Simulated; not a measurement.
# B2FH4NSi: single points with varied inputs, part 2 of 2

Gaussian basis; the settings change from run to run. The steps go on from the part before.

**9. PBEsol/aug-cc-pVDZ**

Options: charge +1, multiplicity 2, restricted open-shell orbitals, D3(BJ) with three-body dispersion.

in.yaml

```yaml
crystal:
  periodic: [false, false, false]
  atoms:
    - {symbol: N, position_ang: [-0.198027, 1.763665, -0.010639]}
    - {symbol: B, position_ang: [-0.036420, 0.502715, -0.516621]}
    - {symbol: Si, position_ang: [0.023533, -1.380189, 0.648191]}
    - {symbol: B, position_ang: [0.557798, -0.838880, -1.130772]}
    - {symbol: F, position_ang: [0.473524, -1.476007, -2.299107]}
    - {symbol: H, position_ang: [0.380762, 2.537569, -0.299379]}
    - {symbol: H, position_ang: [-0.888349, 2.006520, 0.680513]}
    - {symbol: H, position_ang: [-0.783057, -2.547448, 1.106563]}
    - {symbol: H, position_ang: [0.558637, -0.614146, 1.804154]}
basis:
  gaussian: {orbitals: aug-cc-pVDZ}
total_charge: 1
magnetization: {spin_polarized: false, initial_magnetization: 1}
hamiltonian: {xc: {name: PBEsol}, dispersion: d3bjatm}
output: {forces: true}
```

Started as:

```sh
$ dft run in.yaml --threads 2 --pin off --events-out ev --progress --plain --max-ram 4352MiB
```

Log, shortened:

```text
Functional definition: PBEsol
  name "PBEsol"
  cite "Perdew et al., Phys. Rev. Lett. 100, 136406 (2008) doi:10.1103/PhysRevLett.100.136406"
  cite "Perdew, Burke & Ernzerhof, Phys. Rev. Lett. 77, 3865 (1996) doi:10.1103/PhysRevLett.77.3865"
  parent pbesol
[...]
1389 factors; their error is unknown
[...]
mean field -13448.58589782 eV, -494.2264159660 hartree, gradient 2.7e-5 eV, S^2 0.750000; 4 other end points of the search recorded, 0 dependent functions left out
[...]
reference -13448.58595613 eV, -494.2264181088 hartree; 22, 21 occupied and 133, 134 virtual orbitals, 1389 factors
Total energy: -13448.65668202 eV, -494.2290172373 hartree
Atom 0 at    -0.198027     1.763665    -0.010639 Å, force    -0.100982    -1.681639    -0.335761 eV/Å
Atom 1 at    -0.036420     0.502715    -0.516621 Å, force     0.126292     2.824979    -0.603207 eV/Å
Atom 2 at     0.023533    -1.380189     0.648191 Å, force     0.536110    -1.767566     1.202138 eV/Å
Atom 3 at     0.557798    -0.838880    -1.130772 Å, force    -0.453487    -0.808207    -1.046344 eV/Å
Atom 4 at     0.473524    -1.476007    -2.299107 Å, force     0.356653     0.231496     0.287224 eV/Å
Atom 5 at     0.380762     2.537569    -0.299379 Å, force     0.501698     0.684783    -0.384624 eV/Å
Atom 6 at    -0.888349     2.006520     0.680513 Å, force    -0.600338     0.297388     0.694000 eV/Å
Atom 7 at    -0.783057    -2.547448     1.106563 Å, force    -0.433411    -0.122619    -0.036637 eV/Å
Atom 8 at     0.558637    -0.614146     1.804154 Å, force     0.067465     0.341386     0.223210 eV/Å
Dipole moment:    -0.148533     0.630076     0.712268 e Å
```

Run time: 8.5 s. Hardware: 2 threads of AMD EPYC 7R43, shared host; peak memory 0.33 GiB.

Largest force 2.891 eV/Å.

**10. r2SCANh/cc-pVDZ**

Options: D3(BJ) with three-body dispersion, the search for lower states set to off.

in.yaml, as its differences from that of step 9:

```diff
@@ -13,6 +13,5 @@
 basis:
-  gaussian: {orbitals: aug-cc-pVDZ}
-total_charge: 1
-magnetization: {spin_polarized: false, initial_magnetization: 1}
-hamiltonian: {xc: {name: PBEsol}, dispersion: d3bjatm}
+  gaussian: {orbitals: cc-pVDZ}
+hamiltonian: {xc: {name: r2SCANh}, dispersion: d3bjatm}
+scf: {lower_state_search: off}
 output: {forces: true}
```

The command is unchanged.

Log, shortened:

```text
Functional definition: r2SCANh
  name "r2SCANh"
  cite "Bursch, Neugebauer, Ehlert & Grimme, J. Chem. Phys. 156, 134105 (2022) doi:10.1063/5.0086040"
  cite "Furness, Kaplan, Ning, Perdew & Sun, J. Phys. Chem. Lett. 11, 8208 (2020) doi:10.1021/acs.jpclett.0c02405"
  cite "Furness, Kaplan, Ning, Perdew & Sun, J. Phys. Chem. Lett. 11, 9248 (2020) doi:10.1021/acs.jpclett.0c03077"
  parent r2scan
[...]
883 factors; integrals over basis functions are off by at most 1.1e-3 eV
[...]
mean field -13498.44079957 eV, -496.0585498122 hartree, gradient 5.2e-6 eV, S^2 0.000000; 0 other end points of the search recorded, 0 dependent functions left out
[...]
reference -13498.44080901 eV, -496.0585501592 hartree; 22, 22 occupied and 72, 72 virtual orbitals, 883 factors
Total energy: -13498.49175870 eV, -496.0604225258 hartree
Atom 0 at    -0.198027     1.763665    -0.010639 Å, force    -0.011204    -0.064911     0.007211 eV/Å
Atom 1 at    -0.036420     0.502715    -0.516621 Å, force    -0.001662     0.022782    -0.071770 eV/Å
Atom 2 at     0.023533    -1.380189     0.648191 Å, force    -0.013721    -0.070041     0.016741 eV/Å
Atom 3 at     0.557798    -0.838880    -1.130772 Å, force     0.082362     0.228762     0.251055 eV/Å
Atom 4 at     0.473524    -1.476007    -2.299107 Å, force     0.001759    -0.316949    -0.500791 eV/Å
Atom 5 at     0.380762     2.537569    -0.299379 Å, force     0.136500     0.189864    -0.079921 eV/Å
Atom 6 at    -0.888349     2.006520     0.680513 Å, force    -0.156336     0.066769     0.179339 eV/Å
Atom 7 at    -0.783057    -2.547448     1.106563 Å, force    -0.088766    -0.137636     0.062500 eV/Å
Atom 8 at     0.558637    -0.614146     1.804154 Å, force     0.051069     0.081361     0.135635 eV/Å
Dipole moment:    -0.151096     0.687183     0.369736 e Å
Checks for a lower state left out: stability, starts, cluster_reference, orbital_swaps, neighbouring_geometries, increment
```

Run time: 1.9 s. Hardware: 2 threads of AMD EPYC 7R43, shared host.

Largest force 0.593 eV/Å, dipole 3.82 D.

**11. The runs in one table**

| level | charge | multiplicity | geometry | functions | energy (eV) | time |
| --- | --- | --- | --- | --- | --- | --- |
| PBE0-DH/aug-cc-pVTZ | 1 | 2 | relaxed | 326 | -13486.316 | 59 s |
| r2SCAN0/def2-mTZVP | 0 | 1 | scaled | 110 | -13499.345 | 3.2 s |
| HSE06/cc-pVTZ-DK | 0 | 3 | relaxed, point charge | 210 | -13514.967 | 14 s |
| rPW86-PBE/aug-pcseg-2 | 0 | 1 | shaken | 326 | -13522.424 | 15 s |
| LC-wPBE/def2-SVP | 0 | 1 | shaken | 94 | -13486.980 | 1.1 s |
| wB97/cc-pVTZ-DK | 0 | 1 | relaxed | 210 | -13523.236 | 3.2 s |
| wB97M-V/STO-3G | 0 | 1 | shaken | 33 | -13329.303 | 15 s |
| PBEsol/aug-cc-pVDZ | 1 | 2 | relaxed | 155 | -13448.657 | 8.5 s |
| r2SCANh/cc-pVDZ | 0 | 1 | relaxed | 94 | -13498.492 | 1.9 s |

**12. What came out**

This closing draws on all 2 parts.

| quantity | value |
| --- | --- |
| runs | 9 |
| quickest | LC-wPBE/def2-SVP, 1.1 s |
| slowest | PBE0-DH/aug-cc-pVTZ, 59 s |
| spread of total energies, same state and geometry | 24.7 eV |

PBE0-DH/aug-cc-pVTZ took 54 times as long as LC-wPBE/def2-SVP. The jobs differ in tasks and options as well as level. The totals spread over 25 eV; they can't be compared across methods or bases. Some of these runs are scalar-relativistic and others not, which shifts the totals of all-electron atoms past neon by eV; core potentials, where a basis has them, take the core out of the total altogether. At the PBE0-D4/def2-TZVP geometry and in the same state, runs without warnings or point charges leave forces up to 0.59 eV/Å (r2SCANh/cc-pVDZ), against 12.6 eV/Å where the atoms were moved.
